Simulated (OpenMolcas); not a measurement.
# Ag²⁺ among point charges: CASSCF and CASPT2 levels and susceptibility

Aim: the splitting of the states of Ag²⁺ in the field of 5 point charges, its lowest levels with spin-orbit coupling and its magnetic susceptibility.

Program: OpenMolcas 26.06. Level of theory: state-averaged CASSCF and CASPT2, spin-orbit coupling by RASSI with atomic mean-field integrals. These are calculated values, not measurements, unless marked.

## 1. Starting point

```
Species                           : Ag²⁺ (silver, Z = 47, 45 electrons)
Basis                             : ANO-RCC-VDZP [6s5p3d1f], 43 functions
Scalar Hamiltonian                : DKH2, point nucleus
Inactive shells                   : 1s 2s 2p 3s 3p 3d 4s 4p
Active space                      : 9 electrons in 5 orbitals (4d)
Some configurations of this space : 4d⁹
Orbitals                          : optimised for each spin and parity, averaged over all roots
```

Outer shells as boxes (Hund's rule):

4d9
```
4d [↑↓][↑↓][↑↓][↑↓][↑ ]
```

The ion sits among 5 point charges of -1 e arranged as a trigonal bipyramid (D3h), 2.17 Å from the ion, with the axial distance 1.888 Å.

Each step is its own input file, run in one work folder so that later steps find the files of earlier ones. Labels, J, g values, rates, χT and fits are worked out afterwards by a script from the matrices that RASSI stores.

## 2. GATEWAY and SEWARD: basis and integrals

a.inp

```
&GATEWAY
Coord
1

Ag 0.0 0.0 0.0
Basis=ANO-RCC-VDZP
Group=NoSym
NoMove
AngMom=0.0 0.0 0.0
AMFI
XField
5 Angstrom 0
2.170000 0.000000 0.000000 -1.000000
-1.085000 1.879275 0.000000 -1.000000
-1.085000 -1.879275 0.000000 -1.000000
0.000000 0.000000 1.887900 -1.000000
0.000000 0.000000 -1.887900 -1.000000
&SEWARD
```

The run is started by

```sh
$ OMP_NUM_THREADS=1 MOLCAS_MEM=1689 MOLCAS_PROJECT=a pymolcas a.inp > a.log
```

The program printed:

```text
Basis set label: AG.ANO-RCC...6S5P3D1F.

      Electronic valence basis set:
      ------------------
      Associated Effective Charge  47.000000 au
      Associated Actual Charge     47.000000 au
      Nuclear Model: Point charge

      Shell  nPrim  nBasis  Cartesian Spherical Contaminant
         s      21       6        X
         p      18       5        X
         d      13       3                 X
         f       6       1                 X
                  Relativistic Douglas-Kroll-Hess integrals:
                    - DKH order of Hamiltonian: 2
                    - DKH order of Properties : 0
                  Atomic mean-field integrals
```

## 3. Reference wave functions, doublets, 5 roots

a.inp

```
&RASSCF
FileOrb=start.orb
Symmetry=1
Spin=2
nActEl=9 0 0
Inactive=18
Ras2=5
CIRoot=5 5 1
SDav=5
CIMx=300
Iter=120 100
PrWF=0.3
OrbListing=Nothing
MaxOrb=0
>>> COPY $Project.JobIph JOB001
```

The run is started by

```sh
$ OMP_NUM_THREADS=1 MOLCAS_MEM=1689 MOLCAS_PROJECT=a pymolcas a.inp > a.log
```

start.orb holds the contracted functions of the basis, ordered by shell, or the orbitals of the step before.

The program printed (excerpt; [...] marks lines left out):

```text
[...]
      Number of active orbitals                  5
[...]
      Spin quantum number                      0.5
[...]
      Active orbitals                            5
[...]
      Number of CSFs                             5
      Number of root(s) required                 5
[...]
      Convergence after 10 iterations
[...]
      Natural orbitals and occupation numbers for root  1
      sym 1:   2.000000   2.000000   1.000000   2.000000   2.000000
      Natural orbitals and occupation numbers for root  2
      sym 1:   2.000000   1.000000   2.000000   2.000000   2.000000
      Natural orbitals and occupation numbers for root  3
      sym 1:   2.000000   2.000000   2.000000   1.000000   2.000000
::    RASSCF root number  1 Total energy:  -5313.51505996
::    RASSCF root number  2 Total energy:  -5313.49271312
::    RASSCF root number  3 Total energy:  -5313.49271312
::    RASSCF root number  4 Total energy:  -5313.48262166
::    RASSCF root number  5 Total energy:  -5313.48262166
```

## 4. RASSI: spin-orbit coupling between the states

a.inp

```
&RASSI
NrOfJobIphs=1 5
1 2 3 4 5
IphNames
JOB001
EJob
SpinOrbit
DIPRint=1.0
SOCoupling=1000.0
Subsets=2
Property=9
'ANGMOM' 1 'ANGMOM' 2 'ANGMOM' 3 'MLTPL  1' 1 'MLTPL  1' 2 'MLTPL  1' 3
'AMFI' 1 'AMFI' 2 'AMFI' 3
SOProperty=3
'ANGMOM' 1 'ANGMOM' 2 'ANGMOM' 3
```

The program printed (excerpt; [...] marks lines left out):

```text
SPIN-FREE ENERGIES:
  (Shifted by EMIN (a.u.) =      -5313.5150599587)
 SF State       Relative EMIN(au)   Rel lowest level(eV)    D:o, cm**(-1)      L_eff
     1             0.0000000000        0.0000000000              0.0000         2.0
     2             0.0223468425        0.6080885637           4904.5650         2.0
     3             0.0223468425        0.6080885637           4904.5650         2.0
     4             0.0324382999        0.8826911068           7119.3839         2.0
     5             0.0324383009        0.8826911350           7119.3841         2.0
     Dipole printing threshold changed to   1.00000000E+00
[...]
Eigenvalues of complex Hamiltonian:
   -----------------------------------
  (Shifted by EMIN (a.u.) =      -5313.5150599587)
 SO State       Relative EMIN(au)   Rel lowest level(eV)    D:o, cm**(-1)     J-value
     1            -0.0035848147        0.0000000000              0.0000         2.4
     2            -0.0035848147        0.0000000000              0.0000         2.4
     3             0.0154790082        0.5187530492           4184.0255         2.1
     4             0.0154790082        0.5187530492           4184.0255         2.1
     5             0.0241790033        0.7554919756           6093.4537         1.2
     6             0.0241790033        0.7554919756           6093.4537         1.2
     7             0.0300798471        0.9160621134           7388.5392         1.6
     8             0.0300798471        0.9160621134           7388.5392         1.6
     9             0.0434172419        1.2789911163          10315.7590         0.9
    10             0.0434172419        1.2789911163          10315.7590         0.9
Weights of the five most important spin-orbit-free states for each spin-orbit state.
[...]
```

Time for these steps: 4.1 s (1 thread of Intel Xeon Platinum 8259CL at 2.50GHz (Skylake/Cascade Lake), shared host).

States without spin-orbit coupling:

| state | degeneracy | E (cm-1) | free-ion L (%) |
| --- | --- | --- | --- |
| 2A1 | 1 | 0 | D (100) |
| 2E | 2 | 4905 | D (100) |
| 2E | 2 | 7119 | D (100) |

With spin-orbit coupling:

| E (cm-1) | Degeneracy | Label | 2S+1 | g |
| --- | --- | --- | --- | --- |
| 0.0 | 2 | E1/2 | 2 | 1.79 3.30 3.30 |
| 4184 | 2 | E3/2 | 2 | 0.00 0.00 3.81 |
| 6093 | 2 | E1/2 | 2 | 0.00 0.00 6.00 |
| 7389 | 2 | E1/2 | 2 | 0.21 1.29 1.29 |
| 10316 | 2 | E3/2 | 2 | 0.00 0.00 2.19 |

Labels of spin-orbit levels are those of the rotation subgroup (D3 for D3h). Principal g values are given for doublets only; a zero marks a field direction without first-order Zeeman splitting.

Powder χT (cm³ K/mol): 0.78 at 2 K, 0.78 at 5 K, 0.78 at 10 K, 0.78 at 20 K, 0.79 at 50 K, 0.80 at 100 K, 0.81 at 150 K, 0.82 at 200 K, 0.83 at 250 K, 0.84 at 300 K.

## 5. CASPT2: IPEA 0.25, imaginary shift 0.1 (closed shells correlated: 4s 4p)

a.inp

```
>>> COPY JOB001 $Project.JobIph
&CASPT2
Multistate=5 1 2 3 4 5
NoMult
Frozen=14
IPEA=0.25
Imaginary=0.1
MaxIter=60
WThr=0.0 0.3 0.05
PrWF=0.5
NoMix
```

The program printed:

```text
Orbital specifications:
      -----------------------

      Symmetry species                           1
                                                 a
      Frozen orbitals                           14
      Inactive orbitals                          4
      Active orbitals                            5
      Secondary orbitals                        20
      Deleted orbitals                           0
      Number of basis functions                 43
Type of calculation                        SS-CASPT2
      Fock operator                              state-specific
      IPEA shift                                 0.25
      Real shift                                 0.00
      Imaginary shift                            0.10
      The input orbitals will be transformed to quasi-canonical
Reference energy:       -5313.5150599587
      E2 (Non-variational):      -0.3393123794
      Shift correction:          -0.0001344134
      E2 (Variational):          -0.3394467928
      Total energy:           -5313.8545067514
      Residual norm:              0.0000000773
      Reference weight:           0.94026
      Contributions to the CASPT2 correlation energy
      Active & Virtual Only:         -0.1926921263
      One Inactive Excited:          -0.1095942544
      Two Inactive Excited:          -0.0370259987
Reference energy:       -5313.4927131161
      E2 (Non-variational):      -0.3382821153
      Shift correction:          -0.0001289283
      E2 (Variational):          -0.3384110436
      Total energy:           -5313.8311241598
      Residual norm:              0.0000001899
      Reference weight:           0.94065
      Contributions to the CASPT2 correlation energy
      Active & Virtual Only:         -0.1919271733
      One Inactive Excited:          -0.1093649854
      Two Inactive Excited:          -0.0369899567
::    CASPT2 Root  1     Total energy:  -5313.85450675
::    CASPT2 Root  2     Total energy:  -5313.83112416
::    CASPT2 Root  3     Total energy:  -5313.83112421
::    CASPT2 Root  4     Total energy:  -5313.82094384
::    CASPT2 Root  5     Total energy:  -5313.82125867
```

Time for this run: 0.87 s (1 thread of Intel Xeon Platinum 8259CL at 2.50GHz (Skylake/Cascade Lake), shared host).

SS-CASPT2: lowest energy less the reference's lowest, -0.3394 hartree; reference weights 0.940 to 0.941.

Spin-free states, with their symmetry labels:

| state | degeneracy | E (cm-1) | free-ion L (%) |
| --- | --- | --- | --- |
| 2A1 | 1 | 0 | D (100) |
| 2E | 2 | 5132 | D (100) |
| 2E | 2 | 7332 | D (100) |

With spin-orbit coupling:

| E (cm-1) | Degeneracy | Label | 2S+1 | g |
| --- | --- | --- | --- | --- |
| 0 | 2 | E1/2 | 2 | 1.80 3.27 3.27 |
| 4390 | 2 | E3/2 | 2 | 0.00 0.00 3.81 |
| 6280 | 2 | E1/2 | 2 | 0.00 0.00 6.00 |
| 7570 | 2 | E1/2 | 2 | 0.20 1.27 1.27 |
| 10510 | 2 | E3/2 | 2 | 0.00 0.00 2.19 |

Powder χT (cm³ K/mol): 0.77 at 2 K, 0.77 at 5 K, 0.77 at 10 K, 0.77 at 20 K, 0.78 at 50 K, 0.79 at 100 K, 0.80 at 150 K, 0.81 at 200 K, 0.82 at 250 K, 0.83 at 300 K.

## 6. The methods side by side

A. CASSCF
B. SS-CASPT2, IPEA 0.25, imaginary shift 0.1 (closed shells correlated: 4s 4p)

| method | ground state | first state of that spin (cm-1) | first gap with spin-orbit (cm-1) | χT at 300 K |
| --- | --- | --- | --- | --- |
| A | 2A1 | 2E 4905 | 4184.0 | 0.84 |
| B | 2A1 | 2E 5132 | 4386.3 | 0.83 |

## 7. Summary of results

```
                                            quantity                                                                        value
                                              method  SS-CASPT2, IPEA 0.25, imaginary shift 0.1 (closed shells correlated: 4s 4p)
                              spin-free ground state                                              2A1, 1-fold in its orbital part
first state of the same spin within the active space                                                              2E at 5130 cm⁻¹
                                        lowest level                                            2-fold E1/2, g = 1.80, 3.27, 3.27
                                          next level                                                                  4386.3 cm⁻¹
                                         χT at 300 K                                                               0.83 cm³ K/mol
                           effective moment at 300 K                                                                      2.58 μB
```

Cost by method:

| method | time of its own steps | time with the reference |
| --- | --- | --- |
| A. CASSCF | 4.1 s | 4.1 s |
| B. SS-CASPT2, IPEA 0.25, imaginary shift 0.1, +4s 4p | 0.87 s | 5 s |

Times are of one thread on a shared host.

What this shows: The spin-free ground state (2A1) comes to 100 % from free-ion D terms and keeps the highest spin of the shell. χT at 300 K is 0.83, against 0.38 cm³ K/mol for the spin alone, so orbital moment adds to it. CASPT2 does not keep the components of a term degenerate, and the means are used. The field of point charges can differ much from that of real complexes. This is an electrostatic model: the charges have no orbitals.
